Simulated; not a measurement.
# Zr2Ga: a listed cell, distorted in several ways, part 2 of 2

A set of self-consistent runs on Zr2Ga under further strains and shifts, distortions that keep the symmetry, other functionals, to map its energy surface near the listed cell.

DFT PBE, scalar-relativistic, plane waves, PAW. Earlier steps stand in the parts before.

**4. Changing settings: dispersion d4, mixing.algorithm anderson, mixing.beta 0.2**

input.yaml reads:

```yaml
crystal:
  lattice:
    - [-3.3987759, 3.3987759, 2.836346975]
    - [3.3987759, -3.3987759, 2.836346975]
    - [3.3987759, 3.3987759, -2.836346975]
  atoms:
    - { symbol: Zr, position: [0.1504268989, 0.6504268989, 0.8008537978] }
    - { symbol: Zr, position: [0.6504268989, 0.8495731011, 0.5] }
    - { symbol: Zr, position: [0.8495731011, 0.3495731011, 0.1991462022] }
    - { symbol: Zr, position: [0.3495731011, 0.1504268989, 0.5] }
    - { symbol: Ga, position: [0.75, 0.75, 0.0] }
    - { symbol: Ga, position: [0.25, 0.25, 0.0] }
basis:
  ecutwfc: 420
kpoints:
  mp_grid: { grid: [8, 8, 8] }
hamiltonian:
  xc: pbe
  dispersion: d4
scf:
  occupations: { method: gaussian, width: 0.1 }
  mixing: { algorithm: anderson, beta: 0.2 }
output:
  forces: true
  eigenvalues: true
  stress: true
```

Command:

```
$ dft run input.yaml --threads 1 --pin off --max-ram 1331MiB --backend cpu --events-out ev --progress --plain --runs-dir out
```

Standard output, shortened:

```text
Warning: RAYON_NUM_THREADS=1 ignored (pool sized by the plan → 1); use --threads N
[...]
Pseudopotentials: kind: paw
Pseudopotential: Zr, paw, valence charge 12, recommended cutoff 420 eV (normal), Zr.paw
Pseudopotential: Ga, paw, valence charge 13, recommended cutoff 420 eV (normal), Ga.paw
Functional definition: PBE
[...]
Crystal: 6 atoms, lattice volume = 131.058 Å³
Basis set: ecut = 420 eV, 2581 PW (Γ), exchange–correlation on 80×80×80 points (8 copies of the dense FFT grid, shifted against one another)
Bands: 45, of which v1, the nominal top of the filled ones, is band 37 counted from 1 (36 counted from 0)
Symmetry: 16 space group operations
Space group: I4/mcm (ITA 140), of the structure as read, at distance tolerance 5.1e-5 Å
k-points: 59 of 512
[...]
SCF iter   1: F=—  HF=-24305.603773 eV  |F-HF|=—  |Δ(HF+E_count)|=         —  Δρ=3.02e-3  dr2=1.07e-2  ethr=1.77e-3  ⟨swp⟩=5.4  Hψ=10411  notcnv=0
[...]
SCF converged after 9 iterations
Stability not checked: this state was not tested for a lower state beside it, because the mixer in use, unlike msr1, does not test its closes by its own steps (another_mixer; see scf.mixing.algorithm and scf.lower_state_search)
Free energy (F): -24305.602550 eV
[...]
E sigma→0 (E₀):  -24305.588912 eV
Entropy (-TS):   -0.027275 eV (-4.546 meV/atom)
Fermi energy:    12.129478 eV
[...]
--- Forces (eV/Å), atoms counted from 1 ---
  atom   1  Zr     0.28863509     0.28863509    -0.00000000
  atom   2  Zr    -0.28863509     0.28863509    -0.00000000
  atom   3  Zr    -0.28863509    -0.28863509     0.00000000
  atom   4  Zr     0.28863509    -0.28863509    -0.00000000
  atom   5  Ga    -0.00000000     0.00000000     0.00000000
  atom   6  Ga     0.00000000    -0.00000000     0.00000000
[...]
--- Stress (GPa, compression-positive) ---
       -7.260034       0.000000       0.000000
        0.000000      -7.260034       0.000000
       -0.000000      -0.000000     -10.432538
  P = ⅓ Tr σ = -8.3175 GPa (-83.175 kbar)
--- Band table (eV; the first three rows and the last of 59) ---
[...]
```

Wall time 16 s (1 thread of an x86-64 CPU, shared host); peak memory 0.6 GiB.

| run | ending | energy change | pressure (GPa) | gap (eV) | force (eV/Å) | cycles | time |
| --- | --- | --- | --- | --- | --- | --- | --- |
| step 3 | converged | 0 | -6.4 | 0.00 | 0.42 | 7 | 16 s |
| variant | converged | -267.0 meV/atom (offset of the dispersion model) | -8.3 | 0.00 | 0.41 | 9 | 16 s |

Changing the dispersion term and mixing moves the energy by -267.0 meV/atom, and the pressure goes from -6.4 to -8.3 GPa. The dispersion term adds attraction between atoms and pulls the pressure down.

**5. A change within a subgroup**

The change: strain xx, yy, zz, yz, xz, xy = +1.6, +4.2, +8.9, +0.0, +0.0, +0.0 %; atoms moved by 0.03 Å root mean square, at most 0.04 Å.

input.yaml reads:

```yaml
crystal:
  lattice:
    - [-3.4064901, 3.49540464, 2.96017465]
    - [3.4064901, -3.49540464, 2.96017465]
    - [3.4064901, 3.49540464, -2.96017465]
  atoms:
    - { symbol: Zr, position: [0.1539596062, 0.6504277761, 0.8043873823] }
    - { symbol: Zr, position: [0.6539596062, 0.8495722239, 0.50353183] }
    - { symbol: Zr, position: [0.8472759674, 0.3393059913, 0.1865819587] }
    - { symbol: Zr, position: [0.3472759674, 0.1606940087, 0.5079699761] }
    - { symbol: Ga, position: [0.7487644264, 0.75, -0.0012355736] }
    - { symbol: Ga, position: [0.2487644264, 0.25, -0.0012355736] }
basis:
  ecutwfc: 420
kpoints:
  mp_grid: { grid: [8, 8, 8] }
hamiltonian:
  xc: pbe
scf:
  occupations: { method: gaussian, width: 0.1 }
output:
  forces: true
  stress: true
  eigenvalues: true
```

Command:

```
$ dft run input.yaml --threads 1 --pin off --max-ram 1331MiB --backend cpu --events-out ev --progress --plain --runs-dir out
```

Standard output, shortened:

```text
Warning: RAYON_NUM_THREADS=1 ignored (pool sized by the plan → 1); use --threads N
[...]
Pseudopotentials: kind: paw
Pseudopotential: Zr, paw, valence charge 12, recommended cutoff 420 eV (normal), Zr.paw
Pseudopotential: Ga, paw, valence charge 13, recommended cutoff 420 eV (normal), Ga.paw
Functional definition: PBE
[...]
Crystal: 6 atoms, lattice volume = 140.988 Å³
Basis set: ecut = 420 eV, 2761 PW (Γ), exchange–correlation on 80×80×80 points (8 copies of the dense FFT grid, shifted against one another)
Bands: 45, of which v1, the nominal top of the filled ones, is band 37 counted from 1 (36 counted from 0)
Symmetry: 4 space group operations
Space group: Ima2 (ITA 46), of the structure as read, at distance tolerance 5.2e-5 Å
k-points: 95 of 512 (time reversal used)
[...]
SCF iter   1: F=—  HF=-24303.402784 eV  |F-HF|=—  |Δ(HF+E_count)|=         —  Δρ=3.19e-3  dr2=1.26e-2  ethr=1.77e-3  ⟨swp⟩=5.2  Hψ=16757  notcnv=0
[...]
SCF iter   7: F=-24303.401083 eV  HF=-24303.401083 eV  |F-HF|=1.48e-9  |Δ(HF+E_count)|=   1.13e-8  Δρ=2.48e-6  dr2=8.68e-9  ethr=1.35e-10  ⟨swp⟩=8.4  Hψ=15739  notcnv=0
[...]
SCF converged after 7 iterations
Free energy (F): -24303.401083 eV
[...]
E sigma→0 (E₀):  -24303.381476 eV
Entropy (-TS):   -0.039213 eV (-6.536 meV/atom)
Fermi energy:    11.118710 eV
[...]
--- Forces (eV/Å), atoms counted from 1 ---
  atom   1  Zr     0.17154457     0.16111251     0.00000000
  atom   2  Zr    -0.17154457     0.16111251     0.00000000
  atom   3  Zr     0.09084023    -0.31100108     0.00000000
  atom   4  Zr    -0.09084023    -0.31100108     0.00000000
  atom   5  Ga     0.00000000     0.14988973     0.00000000
  atom   6  Ga     0.00000000     0.14988973     0.00000000
[...]
--- Stress (GPa, compression-positive) ---
       -8.842212       0.000000       0.000000
        0.000000     -10.943200       0.000000
        0.000000       0.000000     -13.925566
  P = ⅓ Tr σ = -11.2370 GPa (-112.370 kbar)
--- Band table (eV; the first three rows and the last of 95) ---
[...]
```

It took 32 s on 1 thread of an x86-64 CPU, shared host; peak memory 0.69 GiB.

Sizes of the forces (eV/Å): Zr1 0.24, Zr2 0.24, Zr3 0.32, Zr4 0.32, Ga5 0.15, Ga6 0.15.

**6. Functional and cell changed: r2SCAN**

What differs from the listed cell: strain xx, yy, zz, yz, xz, xy = +2.0, +2.0, +2.0, +0.0, +0.0, +0.0 %.

input.yaml reads:

```yaml
crystal:
  lattice:
    - [-3.42121416, 3.42121416, 2.77297874]
    - [3.42121416, -3.42121416, 2.77297874]
    - [3.42121416, 3.42121416, -2.77297874]
  atoms:
    - { symbol: Zr, position: [0.1543, 0.6543, 0.8086] }
    - { symbol: Zr, position: [0.6543, 0.8457, 0.5] }
    - { symbol: Zr, position: [0.8457, 0.3457, 0.1914] }
    - { symbol: Zr, position: [0.3457, 0.1543, 0.5] }
    - { symbol: Ga, position: [0.75, 0.75, 0.0] }
    - { symbol: Ga, position: [0.25, 0.25, 0.0] }
basis:
  ecutwfc: 500
kpoints:
  mp_grid: { grid: [8, 8, 8] }
hamiltonian:
  xc: r2scan
scf:
  occupations: { method: gaussian, width: 0.1 }
output:
  forces: true
  stress: true
  eigenvalues: true
```

Command:

```
$ dft run input.yaml --threads 1 --pin off --max-ram 1331MiB --backend cpu --events-out ev --progress --plain --runs-dir out
```

Standard output, shortened:

```text
Warning: RAYON_NUM_THREADS=1 ignored (pool sized by the plan → 1); use --threads N
[...]
Pseudopotentials: kind: paw
Pseudopotential: Zr, paw, valence charge 12, recommended cutoff 500 eV (meta_gga), Zr.paw
Pseudopotential: Ga, paw, valence charge 13, recommended cutoff 500 eV (meta_gga), Ga.paw
Functional definition: r2SCAN
[...]
Crystal: 6 atoms, lattice volume = 129.828 Å³
Basis set: ecut = 500 eV, 3331 PW (Γ), exchange–correlation on 180×180×180 points (64 copies of the dense FFT grid, shifted against one another)
Bands: 45, of which v1, the nominal top of the filled ones, is band 37 counted from 1 (36 counted from 0)
Symmetry: 16 space group operations
Space group: I4/mcm (ITA 140), of the structure as read, at distance tolerance 5.1e-5 Å
k-points: 59 of 512
[...]
SCF iter   1: F=—  HF=-24363.657757 eV  |F-HF|=—  |Δ(HF+E_count)|=         —  Δρ=8.27e-3  dr2=9.50e-2  dr2_τ=2.36e-2  ethr=1.77e-3  ⟨swp⟩=5.5  Hψ=10000  notcnv=0
[...]
SCF iter   8: F=-24363.721693 eV  HF=-24363.721693 eV  |F-HF|=1.34e-8  |Δ(HF+E_count)|=   9.91e-8  Δρ=6.51e-6  dr2=5.82e-8  dr2_τ=1.39e-9  ethr=1.35e-10  ⟨swp⟩=9.1  Hψ=10942  notcnv=0
[...]
SCF converged after 8 iterations
Free energy (F): -24363.721693 eV
[...]
E sigma→0 (E₀):  -24363.708039 eV
Entropy (-TS):   -0.027310 eV (-4.552 meV/atom)
Fermi energy:    12.241864 eV
[...]
--- Forces (eV/Å), atoms counted from 1 ---
  atom   1  Zr     0.02998990     0.02998990     0.00000000
  atom   2  Zr    -0.02998990     0.02998990    -0.00000000
  atom   3  Zr    -0.02998990    -0.02998990     0.00000000
  atom   4  Zr     0.02998990    -0.02998990    -0.00000000
  atom   5  Ga     0.00000000    -0.00000000     0.00000000
  atom   6  Ga    -0.00000000     0.00000000     0.00000000
[...]
--- Stress (GPa, compression-positive) ---
       -5.963913       0.000000      -0.000000
        0.000000      -5.963913      -0.000000
        0.000000      -0.000000      -6.541018
  P = ⅓ Tr σ = -6.1563 GPa (-61.563 kbar)
--- Band table (eV; the first three rows and the last of 59) ---
[...]
```

Run time: 26 s. Hardware: 1 thread of an x86-64 CPU, shared host; peak memory 1 GiB.

**7. Results**

The summary covers parts 1 to 2.

| step | case | energy (meV/atom) | pressure (GPa) | largest force (eV/Å) | gap on the mesh (eV) |
| --- | --- | --- | --- | --- | --- |
| 2 | a change within a subgroup | +0.0 | 6.5 | 0.24 | 0.00 |
| 3 | a distortion that keeps the symmetry | +10.9 | -6.4 | 0.42 | 0.00 |
| 5 | a change within a subgroup | +111.9 | -11.2 | 0.32 | 0.00 |
| 6 | functional and cell changed: r2SCAN | n/a | -6.2 | 0.04 | 0.00 |

Energies are counted from step 2, with the smearing taken to zero. Other atoms or functionals have another zero of energy (n/a). A gap of 0.00 means none on the mesh at this level.

What this shows: Among the distorted cells of the listed formula and level the largest force, 0.42 eV/Å, comes in step 3, shared by 4 atoms. The distorted cells of the listed formula and level show no gap on the mesh.
